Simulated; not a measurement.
# MnGa4: a scan of the volume, part 2 of 2

The task, for MnGa4: follow energy and moments against volume.

DFT PBEsol, scalar-relativistic, plane waves, PAW.

### Step 7. V/V0 = 1.04, start: ferromagnetic

The input, input.yaml:

```yaml
crystal:
  lattice:
    - [-2.8083404728, 2.8083404728, 2.8083404728]
    - [2.8083404728, -2.8083404728, 2.8083404728]
    - [2.8083404728, 2.8083404728, -2.8083404728]
  atoms:
    - { symbol: Mn, position: [0.0, 0.0, 0.0], spin: 4.0 }
    - { symbol: Ga, position: [0.0, 0.0, 0.5] }
    - { symbol: Ga, position: [0.0, 0.5, 0.0] }
    - { symbol: Ga, position: [0.5, 0.0, 0.0] }
    - { symbol: Ga, position: [0.5, 0.5, 0.5] }
basis:
  ecutwfc: 420
kpoints:
  mp_grid: { grid: [10, 10, 10] }
hamiltonian:
  xc: pbesol
scf:
  occupations: { method: gaussian, width: 0.1 }
  lower_state_search: "off"
output:
  forces: true
  stress: true
  eigenvalues: true
  populations: true
magnetization:
  spin_polarized: true
```

The run is started by

```sh
> dft run input.yaml --threads 1 --pin off --max-ram 2560MiB --backend cpu --events-out ev --progress --plain --runs-dir out
```

The log of the run, cut to the lines that bear on the results:

```text
Warning: RAYON_NUM_THREADS=1 ignored (pool sized by the plan → 1); use --threads N
[...]
Pseudopotentials: kind: paw
Pseudopotential: Mn, paw, valence charge 15, recommended cutoff 420 eV (normal), Mn.paw
Pseudopotential: Ga, paw, valence charge 13, recommended cutoff 420 eV (normal), Ga.paw
Functional definition: PBEsol
[...]
Crystal: 5 atoms, lattice volume = 88.595 Å³
Basis set: ecut = 420 eV, 1745 PW (Γ), exchange–correlation on 72×72×72 points (8 copies of the dense FFT grid, shifted against one another)
Bands: 43, of which v1, the nominal top of the filled ones, is band 34 counted from 1 (33 counted from 0)
Symmetry: 48 space group operations
Space group: Im-3m (ITA 229), of the structure as read, at distance tolerance 4.5e-5 Å
Magnetic group: BNS 229.140 (UNI 1642), of the structure as read, at distance tolerance 4.5e-5 Å
k-points: 47 of 1000
[...]
Starting moments: Σ|m| = 4 μB on 1 of 5 sites
[...]
Free energy (F): -18842.440763 eV
[...]
E sigma→0 (E₀):  -18842.435321 eV
Entropy (-TS):   -0.010885 eV (-2.177 meV/atom)
Fermi energy:    10.517144 eV
[...]
--- Forces (eV/Å), atoms counted from 1 ---
  atom   1  Mn    -0.00000000     0.00000000     0.00000000
  atom   2  Ga     0.00000000     0.00000000     0.00000000
  atom   3  Ga     0.00000000    -0.00000000    -0.00000000
  atom   4  Ga     0.00000000    -0.00000000    -0.00000000
  atom   5  Ga     0.00000000     0.00000000     0.00000000
[...]
--- Stress (GPa, compression-positive) ---
       -5.262097      -0.000000      -0.000000
        0.000000      -5.262097       0.000000
       -0.000000      -0.000000      -5.262097
  P = ⅓ Tr σ = -5.2621 GPa (-52.621 kbar)
--- Band table (eV; the first three rows and the last of 94) ---
[...]
--- Löwdin populations: 5 sites ---
  site symbol       q [e]    m [muB]
     0     Mn     14.5590     0.6922
     1     Ga     13.0773    -0.0250
     2     Ga     13.0773    -0.0250
     3     Ga     13.0773    -0.0250
     4     Ga     13.0773    -0.0250
  spilling = 0.001968 (of n_electrons = 67.000000)
```

Wall time 30 s (1 thread of Intel Xeon Platinum 8375C at 2.90GHz (Ice Lake), shared host); peak memory 0.59 GiB.

This run gives -3768.4871 eV/atom at zero smearing, pressure -5.26 GPa and no gap on the mesh. Site moments in spheres: Mn +0.65 μB; cell moment 0.59 μB.

### Step 8. V/V0 = 1.1, start: ferromagnetic

input.yaml, as its differences from that of step 7:

```diff
@@ -2,5 +2,5 @@
   lattice:
-    - [-2.8083404728, 2.8083404728, 2.8083404728]
-    - [2.8083404728, -2.8083404728, 2.8083404728]
-    - [2.8083404728, 2.8083404728, -2.8083404728]
+    - [-2.8613404925, 2.8613404925, 2.8613404925]
+    - [2.8613404925, -2.8613404925, 2.8613404925]
+    - [2.8613404925, 2.8613404925, -2.8613404925]
   atoms:
```

The run is started by

```sh
> dft run input.yaml --threads 1 --pin off --max-ram 2560MiB --backend cpu --events-out ev --progress --plain --runs-dir out
```

The log of the run, cut to the lines that bear on the results:

```text
[...]
SCF converged after 16 iterations
an eigenvalue changed by more than its tolerance at an iteration that met the thresholds in force, so the SCF went on 1 time: the last check found none over its tolerance
Magnetization: 0.6737 μB (33.8368 up, 33.1632 down)
Absolute magnetization: 0.9628 μB (∫|ρ↑−ρ↓|, with the PAW one-centre terms)
Spin contamination: 0.0494 ħ² per cell (⟨S²⟩ above its minimum at these occupations)
Per-site moments (μB) at R_I (Å): [(0.7656320372051328, 1.022172341595107), (-0.016181747076127802, 1.022172341595107), (-0.016181747076127344, 1.022172341595107), (-0.0161817470761278, 1.022172341595107), (-0.016181747076127486, 1.022172341595107)]
Free energy (F): -18842.208716 eV
[...]
E sigma→0 (E₀):  -18842.202200 eV
Entropy (-TS):   -0.013033 eV (-2.607 meV/atom)
Fermi energy:    9.744263 eV
[...]
--- Forces (eV/Å), atoms counted from 1 ---
  atom   1  Mn    -0.00000000     0.00000000    -0.00000000
  atom   2  Ga     0.00000000     0.00000000    -0.00000000
  atom   3  Ga     0.00000000    -0.00000000     0.00000000
  atom   4  Ga     0.00000000     0.00000000    -0.00000000
  atom   5  Ga     0.00000000    -0.00000000     0.00000000
[...]
--- Stress (GPa, compression-positive) ---
       -9.048065       0.000000       0.000000
        0.000000      -9.048065      -0.000000
       -0.000000       0.000000      -9.048065
  P = ⅓ Tr σ = -9.0481 GPa (-90.481 kbar)
--- Band table (eV; the first three rows and the last of 94) ---
[...]
--- Löwdin populations: 5 sites ---
  site symbol       q [e]    m [muB]
     0     Mn     14.5198     0.8125
     1     Ga     13.0875    -0.0332
     2     Ga     13.0875    -0.0332
     3     Ga     13.0875    -0.0332
     4     Ga     13.0875    -0.0332
  spilling = 0.001942 (of n_electrons = 67.000000)
```

It took 35 s on 1 thread of Intel Xeon Platinum 8375C at 2.90GHz (Ice Lake), shared host; peak memory 0.61 GiB.

This run gives -3768.4404 eV/atom at zero smearing, pressure -9.05 GPa and no gap on the mesh. Site moments in spheres: Mn +0.77 μB; cell moment 0.67 μB.

### Step 9. V/V0 = 1.18, start: ferromagnetic

input.yaml, as its differences from that of step 8:

```diff
@@ -2,5 +2,5 @@
   lattice:
-    - [-2.8613404925, 2.8613404925, 2.8613404925]
-    - [2.8613404925, -2.8613404925, 2.8613404925]
-    - [2.8613404925, 2.8613404925, -2.8613404925]
+    - [-2.9290895421, 2.9290895421, 2.9290895421]
+    - [2.9290895421, -2.9290895421, 2.9290895421]
+    - [2.9290895421, 2.9290895421, -2.9290895421]
   atoms:
```

The run is started by

```sh
> dft run input.yaml --threads 1 --pin off --max-ram 2560MiB --backend cpu --events-out ev --progress --plain --runs-dir out
```

The log of the run, cut to the lines that bear on the results:

```text
Warning: RAYON_NUM_THREADS=1 ignored (pool sized by the plan → 1); use --threads N
[...]
[... 4 set-up lines as earlier in the session ...]
[...]
Crystal: 5 atoms, lattice volume = 100.521 Å³
Basis set: ecut = 420 eV, 1961 PW (Γ), exchange–correlation on 72×72×72 points (8 copies of the dense FFT grid, shifted against one another)
Bands: 43, of which v1, the nominal top of the filled ones, is band 34 counted from 1 (33 counted from 0)
[... 1 set-up line as earlier in the session ...]
Space group: Im-3m (ITA 229), of the structure as read, at distance tolerance 4.6e-5 Å
Magnetic group: BNS 229.140 (UNI 1642), of the structure as read, at distance tolerance 4.6e-5 Å
k-points: 47 of 1000
[...]
Starting moments: Σ|m| = 4 μB on 1 of 5 sites
[...]
Free energy (F): -18841.749496 eV
[...]
E sigma→0 (E₀):  -18841.742633 eV
Entropy (-TS):   -0.013726 eV (-2.745 meV/atom)
Fermi energy:    8.818540 eV
[...]
--- Forces (eV/Å), atoms counted from 1 ---
  atom   1  Mn    -0.00000000     0.00000000    -0.00000000
  atom   2  Ga     0.00000000     0.00000000    -0.00000000
  atom   3  Ga     0.00000000    -0.00000000    -0.00000000
  atom   4  Ga     0.00000000    -0.00000000     0.00000000
  atom   5  Ga     0.00000000    -0.00000000     0.00000000
[...]
--- Stress (GPa, compression-positive) ---
      -12.254763       0.000000      -0.000000
        0.000000     -12.254763      -0.000000
        0.000000       0.000000     -12.254763
  P = ⅓ Tr σ = -12.2548 GPa (-122.548 kbar)
--- Band table (eV; the first three rows and the last of 94) ---
[...]
--- Löwdin populations: 5 sites ---
  site symbol       q [e]    m [muB]
     0     Mn     14.4703     1.0141
     1     Ga     13.1005    -0.0500
     2     Ga     13.1005    -0.0500
     3     Ga     13.1005    -0.0500
     4     Ga     13.1005    -0.0500
  spilling = 0.001907 (of n_electrons = 67.000000)
```

Run time: 46 s. Hardware: 1 thread of Intel Xeon Platinum 8375C at 2.90GHz (Ice Lake), shared host; peak memory 0.62 GiB.

Result: -3768.3485 eV/atom at zero smearing, pressure -12.25 GPa and no gap on the mesh. Site moments in spheres: Mn +0.96 μB; cell moment 0.81 μB.

### Step 10. What the volume changes

The cell is scaled evenly at fixed fractional positions; V0 is the volume of the base cell. Start: ferromagnetic. Site moments are spin moments in atom-centred spheres that scale with the neighbour distance.

```
V/V0  energy above the lowest (meV/atom)  pressure (GPa)  cell moment (μB)  site moments (μB)
0.80                                 273            34.3              0.31           Mn +0.30
0.86                                 106            18.8              0.40           Mn +0.39
0.92                                22.6             7.9              0.47           Mn +0.48
0.96                                0.93             2.5              0.51           Mn +0.54
1.00                                0.00            -1.8              0.55           Mn +0.59
1.04                                15.5            -5.3              0.59           Mn +0.65
1.10                                62.1            -9.0              0.67           Mn +0.77
1.18                                 154           -12.3              0.81           Mn +0.96
```

### Step 11. What came out

This closing draws on all 2 parts.

```
                           quantity        value
lowest point, start “ferromagnetic”  V/V0 = 1.00
```

**Reading.** For the start “ferromagnetic” the lowest point lies at V/V0 = 1.00. The pressure passes through zero near V/V0 = 0.983, about 16.75 Å³/atom. The largest site moment goes from 0.30 μB at the smallest volume to 0.96 μB at the largest, growing as the bands narrow.
